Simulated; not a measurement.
# InH3+ (doublet): correlated methods under varied settings at distance In1–H3 = 3.685 Å

What do other methods and options give for InH3+ (doublet) at this geometry, and how long do they take?

The runs use an electronic-structure code, Gaussian basis; the settings change from run to run.

39 further runs of the same task are left out: 21 for a known fault of the program, 15 that didn't finish, 3 set aside as unsound or not needed.

## (1) What is computed

The geometry derives from a PBE0/def2-TZVP stationary point (not a proven minimum). One bond is set to the value named and the two fragments are kept rigid. No spin-orbit coupling is included. Elements past krypton take def2 core potentials.

4 atoms, charge 1, spin multiplicity 2.

Atoms are counted from 1 here; the program's logs count them from 0.

Bond lengths: In1–H4 1.668 Å.

## (2) MP2 on UHF/def2-SVP

File in.yaml:

```yaml
crystal:
  periodic: [false, false, false]
  atoms:
    - {symbol: In, position_ang: [0.000000, -0.017493, 0.017752]}
    - {symbol: H, position_ang: [0.000000, 2.334346, -0.051236]}
    - {symbol: H, position_ang: [0.000000, -0.294667, -3.656809]}
    - {symbol: H, position_ang: [0.000000, -0.047039, 1.685874]}
basis:
  gaussian: {orbitals: def2-SVP}
total_charge: 1
magnetization: {spin_polarized: true, initial_magnetization: 1}
correlation: {method: mp2, electrons: all}
scf: {lower_state_search: off}
output: {forces: true}
```

Run with:

```
$ dft run in.yaml --threads 1 --pin off --events-out ev --progress --plain --max-ram 2393MiB
```

The program printed:

```text
Functional definition: HF
  name "HF"
  cite "Fock, Z. Phys. 61, 126 (1930) doi:10.1007/BF01340294"
  parent pbe
  exchange = exact_x
  correlation = 0
these checks for a lower state are left out or cut short: starts, cluster_reference, orbital_swaps, neighbouring_geometries, increment
492 factors; integrals over basis functions are off by at most 6.8e-4 eV
mean field evaluation 1: about -5179.9731 eV, gradient 9.2e0 eV
mean field evaluation 2: about -5179.9900 eV, gradient 9.2e0 eV
mean field evaluation 4: about -5182.7458 eV, gradient 2.1e0 eV
mean field evaluation 8: about -5182.7990 eV, gradient 3.4e-1 eV
mean field evaluation 16: about -5184.1397 eV, gradient 5.1e-3 eV
mean field -5184.13969540 eV, -190.5136198698 hartree, gradient 2.6e-6 eV, S^2 1.662636; 0 other end points of the search recorded, 0 dependent functions left out
reference -5184.13969540 eV, -190.5136198698 hartree; 12, 11 occupied and 29, 30 virtual orbitals, 492 factors
second order -1.85244866 eV of doubles, -0.00000000 eV of singles
the calculation of the forces begins
Total energy: -5185.99214406 eV, -190.5816961026 hartree
Atom 0 at     0.000000    -0.017493     0.017752 Å, force     0.000000     0.711436    -0.834442 eV/Å
Atom 1 at     0.000000     2.334346    -0.051236 Å, force    -0.000000    -0.301153    -0.271990 eV/Å
Atom 2 at     0.000000    -0.294667    -3.656809 Å, force     0.000000     0.004762     0.067452 eV/Å
Atom 3 at     0.000000    -0.047039     1.685874 Å, force    -0.000000    -0.415046     1.038981 eV/Å
Dipole moment:     0.000000     0.033718    -0.053989 e Å
Checks for a lower state left out: starts, cluster_reference, orbital_swaps, neighbouring_geometries, increment
```

Run time: 0.57 s. Hardware: 1 thread of Intel Xeon 6975P-C, shared host.

From the report: ⟨S²⟩ of the determinant 1.663 (pure doublet: 0.75). The determinant is far from a pure spin state, so its energy mixes those of several spin states (harmless only where they are near-degenerate, as at dissociation).

## (3) BCCD(T) on ROHF/def2-SVP

File in.yaml:

```yaml
crystal:
  periodic: [false, false, false]
  atoms:
    - {symbol: In, position_ang: [0.000000, -0.017493, 0.017752]}
    - {symbol: H, position_ang: [0.000000, 2.334346, -0.051236]}
    - {symbol: H, position_ang: [0.000000, -0.294667, -3.656809]}
    - {symbol: H, position_ang: [0.000000, -0.047039, 1.685874]}
basis:
  gaussian: {orbitals: def2-SVP, fitting: {mean_field: def2-universal-jkfit}}
total_charge: 1
magnetization: {spin_polarized: false, initial_magnetization: 1}
correlation: {method: bccd_t, electrons: outside_noble_gas, diis_vectors: 1}
```

Same command.

The program printed, cut to the lines that bear on the results:

```text
Functional definition: HF
  name "HF"
  cite "Fock, Z. Phys. 61, 126 (1930) doi:10.1007/BF01340294"
  parent pbe
[...]
272 factors; integrals over basis functions are off by at most 6.3e-1 eV
[...]
mean field -5182.79947184 eV, -190.4643675624 hartree, gradient 3.8e-7 eV, S^2 0.750000; 3 other end points of the search recorded, 0 dependent functions left out
[...]
determinant -5182.79947184 eV, -190.4643675624 hartree, with singles and doubles -5185.40931301 eV, -190.5602774563 hartree
determinant -5181.09055975 eV, -190.4015662014 hartree, with singles and doubles -5184.62797841 eV, -190.5315639394 hartree
determinant -5180.81980199 eV, -190.3916160374 hartree, with singles and doubles -5184.96520854 eV, -190.5439569182 hartree
determinant -5182.79947184 eV, -190.4643675624 hartree, with singles and doubles -5185.37535732 eV, -190.5590296078 hartree
[...]
determinant -5180.81980199 eV, -190.3916160374 hartree, with singles and doubles -5185.36343894 eV, -190.5585916153 hartree
determinant -5181.62754362 eV, -190.4212999947 hartree, with singles and doubles -5185.37862783 eV, -190.5591497967 hartree
determinant -5181.62754362 eV, -190.4212999947 hartree, with singles and doubles -5185.37861143 eV, -190.5591491941 hartree
unrestricted determinant -5184.13953354 eV, -190.5136139217 hartree, S^2 1.6626
9 core orbitals not correlated: weight in the atoms' cores, before any rotation towards them, 0.998 or more for the frozen orbitals, at most 0.002 for the correlated occupied ones
reference -5182.79947184 eV, -190.4643675624 hartree; 3, 2 occupied and 29, 30 virtual orbitals, 272 factors
second order -1.61095717 eV of doubles, -0.00025659 eV of singles
cycle   1  -2.58147063 eV  change   -6.3e-3 eV  update   4.3e-2
[...]
cycle 131  -2.56640353 eV  change    2.9e-6 eV  update   6.2e-6
perturbative correction -0.05833946 eV, -0.0021439356 hartree
Total energy: -5185.42421483 eV, -190.5608250883 hartree
```

Run time: 3.1 s. Hardware: 1 thread of Intel Xeon 6975P-C, shared host.

From the report: correlation -2.6247 eV; largest double amplitude 0.24.

## (4) CCSD(T) on ROHF/def2-SVPD

in.yaml: that of step 3 with these lines changed.

```diff
@@ -8,5 +8,6 @@
 basis:
-  gaussian: {orbitals: def2-SVP, fitting: {mean_field: def2-universal-jkfit}}
+  gaussian: {orbitals: def2-SVPD}
 total_charge: 1
 magnetization: {spin_polarized: false, initial_magnetization: 1}
-correlation: {method: bccd_t, electrons: outside_noble_gas, diis_vectors: 1}
+correlation: {method: ccsd_t, electrons: outside_noble_gas}
+scf: {lower_state_search: off}
```

Same command.

The program printed, cut to the lines that bear on the results:

```text
Functional definition: HF
  name "HF"
  cite "Fock, Z. Phys. 61, 126 (1930) doi:10.1007/BF01340294"
  parent pbe
[...]
663 factors; integrals over basis functions are off by at most 3.5e-4 eV
[...]
mean field -5182.85054695 eV, -190.4662445381 hartree, gradient 4.4e-6 eV, S^2 0.750000; 0 other end points of the search recorded, 0 dependent functions left out
9 core orbitals not correlated: weight in the atoms' cores, before any rotation towards them, 0.998 or more for the frozen orbitals, at most 0.002 for the correlated occupied ones
reference -5182.85054695 eV, -190.4662445381 hartree; 3, 2 occupied and 44, 45 virtual orbitals, 663 factors
second order -1.67552063 eV of doubles, -0.00029901 eV of singles
cycle   1  -2.12508279 eV  change   -4.5e-1 eV  update   9.7e-2
[...]
cycle  20  -2.62705636 eV  change   -2.8e-6 eV  update   4.9e-6
perturbative correction -0.07941118 eV, -0.0029183069 hartree
Total energy: -5185.55701448 eV, -190.5657053854 hartree
Checks for a lower state left out: stability, starts, cluster_reference, orbital_swaps, neighbouring_geometries, increment
```

Wall time 1.1 s (1 thread of Intel Xeon 6975P-C, shared host).

From the report: correlation -2.7065 eV; T1 0.062; largest double amplitude 0.30.

## (5) NEVPT2(7,5)/def2-SVP

in.yaml: that of step 4 with these lines changed.

```diff
@@ -8,6 +8,7 @@
 basis:
-  gaussian: {orbitals: def2-SVPD}
+  gaussian: {orbitals: def2-SVP}
 total_charge: 1
 magnetization: {spin_polarized: false, initial_magnetization: 1}
-correlation: {method: ccsd_t, electrons: outside_noble_gas}
-scf: {lower_state_search: off}
+correlation: {method: sc_nevpt2, electrons: all, active_space: {window: {electrons: 7, orbitals: 5}}}
+accuracy: high
+output: {forces: true}
```

Same command.

The program printed, cut to the lines that bear on the results:

```text
Functional definition: HF
  name "HF"
  cite "Fock, Z. Phys. 61, 126 (1930) doi:10.1007/BF01340294"
  parent pbe
[...]
929 factors; integrals over basis functions are off by at most 3.1e-9 eV
[...]
mean field -5182.79915880 eV, -190.4643560584 hartree, gradient 1.9e-8 eV, S^2 0.750000; 2 other end points of the search recorded, 0 dependent functions left out
reference -5182.79915880 eV, -190.4643560584 hartree; 12, 11 occupied and 29, 30 virtual orbitals, 929 factors
state -5184.28917284 eV, -190.5191130644 hartree
state -5184.28917284 eV, -190.5191130644 hartree; corrected -5185.94865250 eV, -190.5800978173 hartree
WARN: 1 active orbitals are nearly empty or full. The corrections depend on them more than the energy does, and are more stable in an active space without them
[...]
Total energy: -5185.94865250 eV, -190.5800978173 hartree
Atom 0 at     0.000000    -0.017493     0.017752 Å, force    -0.000000     1.823901    -0.344672 eV/Å
Atom 1 at     0.000000     2.334346    -0.051236 Å, force    -0.000000    -0.918559    -0.597146 eV/Å
Atom 2 at     0.000000    -0.294667    -3.656809 Å, force    -0.000000    -0.001088     0.035617 eV/Å
Atom 3 at     0.000000    -0.047039     1.685874 Å, force     0.000000    -0.904254     0.906201 eV/Å
Dipole moment:    -0.000000    -0.130788    -0.141189 e Å
```

It took 2.4 s on 1 thread of Intel Xeon 6975P-C, shared host.

From the report: 50 determinants; active occupations 2.00, 2.00, 1.65, 1.00, 0.35. The report marks this result as in doubt.

## (6) CISD/def2-SVP

in.yaml: that of step 5 with these lines changed.

```diff
@@ -8,7 +8,6 @@
 basis:
-  gaussian: {orbitals: def2-SVP}
+  gaussian: {orbitals: def2-SVP, point_charges: [{charge: -1.00, position_ang: [2.907, 0.522, -0.459]}]}
 total_charge: 1
 magnetization: {spin_polarized: false, initial_magnetization: 1}
-correlation: {method: sc_nevpt2, electrons: all, active_space: {window: {electrons: 7, orbitals: 5}}}
-accuracy: high
+correlation: {active_space: {ras: {orbitals: [2, 1, 29], electrons: 5, max_holes: 2, max_particles: 2}, fixed_orbitals: true}}
 output: {forces: true}
```

Same command.

The program printed, cut to the lines that bear on the results:

```text
Functional definition: HF
  name "HF"
  cite "Fock, Z. Phys. 61, 126 (1930) doi:10.1007/BF01340294"
  parent pbe
[...]
492 factors; integrals over basis functions are off by at most 6.8e-4 eV
[...]
mean field -5188.03909637 eV, -190.6569202124 hartree, gradient 3.1e-6 eV, S^2 0.750000; 1 other end points of the search recorded, 0 dependent functions left out
reference -5188.03909637 eV, -190.6569202124 hartree; 12, 11 occupied and 29, 30 virtual orbitals, 492 factors
state -5190.48672232 eV, -190.7468688069 hartree
[...]
Total energy: -5190.48672232 eV, -190.7468688069 hartree
Atom 0 at     0.000000    -0.017493     0.017752 Å, force     2.308590     2.785783    -1.051509 eV/Å
Atom 1 at     0.000000     2.334346    -0.051236 Å, force    -0.172872    -1.241277    -0.623763 eV/Å
Atom 2 at     0.000000    -0.294667    -3.656809 Å, force     0.001772    -0.004313     0.002514 eV/Å
Atom 3 at     0.000000    -0.047039     1.685874 Å, force    -0.072273    -1.017630     1.373669 eV/Å
Dipole moment:     0.337696    -0.178341    -0.210767 e Å
```

It took 1.1 s on 1 thread of Intel Xeon 6975P-C, shared host.

From the report: 9,486 determinants.

## (7) NEVPT2(3,8)/def2-SVP

File in.yaml:

```yaml
crystal:
  periodic: [false, false, false]
  atoms:
    - {symbol: In, position_ang: [0.000000, -0.017493, 0.017752]}
    - {symbol: H, position_ang: [0.000000, 2.334346, -0.051236]}
    - {symbol: H, position_ang: [0.000000, -0.294667, -3.656809]}
    - {symbol: H, position_ang: [0.000000, -0.047039, 1.685874]}
basis:
  gaussian: {orbitals: def2-SVP}
total_charge: 1
magnetization: {spin_polarized: false, initial_magnetization: 1}
correlation: {method: sc_nevpt2, electrons: outside_noble_gas, active_space: {window: {electrons: 3, orbitals: 8}}}
scf: {lower_state_search: full}
output: {forces: true}
```

Launched as before.

The program printed, cut to the lines that bear on the results:

```text
Functional definition: HF
  name "HF"
  cite "Fock, Z. Phys. 61, 126 (1930) doi:10.1007/BF01340294"
  parent pbe
[...]
492 factors; integrals over basis functions are off by at most 6.8e-4 eV
[...]
mean field -5182.79911620 eV, -190.4643544930 hartree, gradient 1.1e-6 eV, S^2 0.750000; 5 other end points of the search recorded, 0 dependent functions left out
reference -5182.79911620 eV, -190.4643544930 hartree; 12, 11 occupied and 29, 30 virtual orbitals, 492 factors
state -5184.36275131 eV, -190.5218170232 hartree
state -5184.36275131 eV, -190.5218170232 hartree; corrected -5185.07763384 eV, -190.5480884716 hartree
WARN: 1 active orbitals are nearly empty or full. The corrections depend on them more than the energy does, and are more stable in an active space without them
[...]
Total energy: -5185.07763384 eV, -190.5480884716 hartree
Atom 0 at     0.000000    -0.017493     0.017752 Å, force     0.000000     1.786077    -0.452796 eV/Å
Atom 1 at     0.000000     2.334346    -0.051236 Å, force     0.000000    -0.905210    -0.575883 eV/Å
Atom 2 at     0.000000    -0.294667    -3.656809 Å, force    -0.000000    -0.003315     0.018004 eV/Å
Atom 3 at     0.000000    -0.047039     1.685874 Å, force    -0.000000    -0.877552     1.010676 eV/Å
Dipole moment:    -0.000000    -0.118510    -0.151736 e Å
```

Wall time 4.1 s (1 thread of Intel Xeon 6975P-C, shared host).

From the report: 154 determinants; active occupations 1.67, 1.00, 0.32, 0.00, 0.00, 0.00, 0.00, 0.00. The report marks this result as in doubt.

## (8) CASSCF(5,5)/def2-SVP

in.yaml: that of step 7 with these lines changed.

```diff
@@ -11,4 +11,3 @@
 magnetization: {spin_polarized: false, initial_magnetization: 1}
-correlation: {method: sc_nevpt2, electrons: outside_noble_gas, active_space: {window: {electrons: 3, orbitals: 8}}}
-scf: {lower_state_search: full}
+correlation: {active_space: {window: {electrons: 5, orbitals: 5}, states: [{multiplicity: 2, weights: [1, 0.5, 1]}], root: 2}}
 output: {forces: true}
```

Same command.

The program printed, cut to the lines that bear on the results:

```text
Functional definition: HF
  name "HF"
  cite "Fock, Z. Phys. 61, 126 (1930) doi:10.1007/BF01340294"
  parent pbe
[...]
854 factors; integrals over basis functions are off by at most 1.6e-7 eV
[...]
mean field -5182.79915877 eV, -190.4643560574 hartree, gradient 1.3e-6 eV, S^2 0.750000; 2 other end points of the search recorded, 0 dependent functions left out
reference -5182.79915877 eV, -190.4643560574 hartree; 12, 11 occupied and 29, 30 virtual orbitals, 854 factors
state -5184.31645349 eV, -190.5201156097 hartree
state -5183.91456955 eV, -190.5053466475 hartree
state -5182.05620840 eV, -190.4370531347 hartree
[...]
Total energy: -5182.05620840 eV, -190.4370531347 hartree
Atom 0 at     0.000000    -0.017493     0.017752 Å, force    -0.000000     1.023675    -1.940693 eV/Å
Atom 1 at     0.000000     2.334346    -0.051236 Å, force     0.000000    -1.307238     0.233156 eV/Å
Atom 2 at     0.000000    -0.294667    -3.656809 Å, force     0.000000     0.014087     0.040191 eV/Å
Atom 3 at     0.000000    -0.047039     1.685874 Å, force     0.000000     0.269476     1.667347 eV/Å
Dipole moment:    -0.000000    -0.096147    -0.031690 e Å
```

It took 2.1 s on 1 thread of Intel Xeon 6975P-C, shared host.

From the report: 100 determinants; active occupations (of the averaged states) 1.96, 1.31, 1.02, 0.61, 0.10.

## (9) BCCD on UHF/def2-SVP

in.yaml: that of step 8 with these lines changed.

```diff
@@ -10,4 +10,3 @@
 total_charge: 1
-magnetization: {spin_polarized: false, initial_magnetization: 1}
-correlation: {active_space: {window: {electrons: 5, orbitals: 5}, states: [{multiplicity: 2, weights: [1, 0.5, 1]}], root: 2}}
-output: {forces: true}
+magnetization: {spin_polarized: true, initial_magnetization: 1}
+correlation: {method: bccd, electrons: outside_noble_gas}
```

The command is unchanged.

The program printed, cut to the lines that bear on the results:

```text
Functional definition: HF
  name "HF"
  cite "Fock, Z. Phys. 61, 126 (1930) doi:10.1007/BF01340294"
  parent pbe
[...]
492 factors; integrals over basis functions are off by at most 6.8e-4 eV
[...]
mean field -5184.13969540 eV, -190.5136198698 hartree, gradient 2.6e-6 eV, S^2 1.662636; 15 other end points of the search recorded, 0 dependent functions left out
determinant -5184.13969540 eV, -190.5136198698 hartree, with singles and doubles -5185.29998049 eV, -190.5562595603 hartree
determinant -5184.08705223 eV, -190.5116852692 hartree, with singles and doubles -5185.24165848 eV, -190.5541162660 hartree
determinant -5183.96810350 eV, -190.5073139838 hartree, with singles and doubles -5185.02652985 eV, -190.5462104347 hartree
determinant -5180.70964054 eV, -190.3875676786 hartree, with singles and doubles -5181.65007493 eV, -190.4221280052 hartree
determinant -5180.70887064 eV, -190.3875393853 hartree, with singles and doubles -5181.65278891 eV, -190.4222277419 hartree
determinant -5184.13969540 eV, -190.5136198698 hartree, with singles and doubles -5185.35246817 eV, -190.5581884472 hartree
determinant -5184.08705223 eV, -190.5116852692 hartree, with singles and doubles -5185.31464821 eV, -190.5567985892 hartree
determinant -5183.96810350 eV, -190.5073139838 hartree, with singles and doubles -5185.02814501 eV, -190.5462697907 hartree
9 core orbitals not correlated: weight in the atoms' cores, before any rotation towards them, 0.994 or more for the frozen orbitals, at most 0.005 for the correlated occupied ones
reference -5184.13969540 eV, -190.5136198698 hartree; 3, 2 occupied and 29, 30 virtual orbitals, 492 factors
second order -0.76282887 eV of doubles, -0.00000000 eV of singles
cycle   1  -1.26068811 eV  change   -4.8e-2 eV  update   3.6e-2
[...]
cycle  25  -1.22559428 eV  change   -1.9e-6 eV  update   1.3e-6
Total energy: -5185.36528968 eV, -190.5586596287 hartree
```

Run time: 3 s. Hardware: 1 thread of Intel Xeon 6975P-C, shared host.

From the report: ⟨S²⟩ of the determinant 1.663 (pure doublet: 0.75); correlation -1.2256 eV; largest double amplitude 0.17. The determinant is far from a pure spin state, so its energy mixes those of several spin states (harmless only where they are near-degenerate, as at dissociation).

## (10) The runs in one table

Where basis and cores are those of an earlier FCI/def2-SVP run (-5185.4698 eV), and the state is the same kind, the miss against it is given. † marks a result that the program doubts.

| level | correlated | functions | energy (eV) | from FCI (meV) | time |
| --- | --- | --- | --- | --- | --- |
| MP2 on UHF/def2-SVP | all | 41 | -5185.9921 |  | 0.57 s |
| BCCD(T) on ROHF/def2-SVP | outside noble gas | 41 | -5185.4242 | 45.6 | 3.1 s |
| CCSD(T) on ROHF/def2-SVPD | outside noble gas | 56 | -5185.5570 |  | 1.1 s |
| NEVPT2(7,5)/def2-SVP † | all | 41 | -5185.9487 |  | 2.4 s |
| CISD/def2-SVP (beside a point charge) | outside noble gas | 41 | -5190.4867 |  | 1.1 s |
| NEVPT2(3,8)/def2-SVP † | outside noble gas | 41 | -5185.0776 | 392.2 | 4.1 s |
| CASSCF(5,5)/def2-SVP (excited root 2 of an average) |  | 41 | -5182.0562 |  | 2.1 s |
| BCCD on UHF/def2-SVP | outside noble gas | 41 | -5185.3653 | 104.6 | 3 s |

## (11) What came out

| quantity | value |
| --- | --- |
| runs | 8 |
| quickest | MP2 on UHF/def2-SVP, 0.57 s |
| slowest | NEVPT2(3,8)/def2-SVP †, 4.1 s |

**Reading.** Total energies in different bases, with other cores or another treatment of relativity can't be set against each other. NEVPT2(3,8)/def2-SVP † took 7 times as long as MP2 on UHF/def2-SVP; the jobs differ in more than the method. Among the correlated runs with a miss given, it spans +46 to +392 meV.
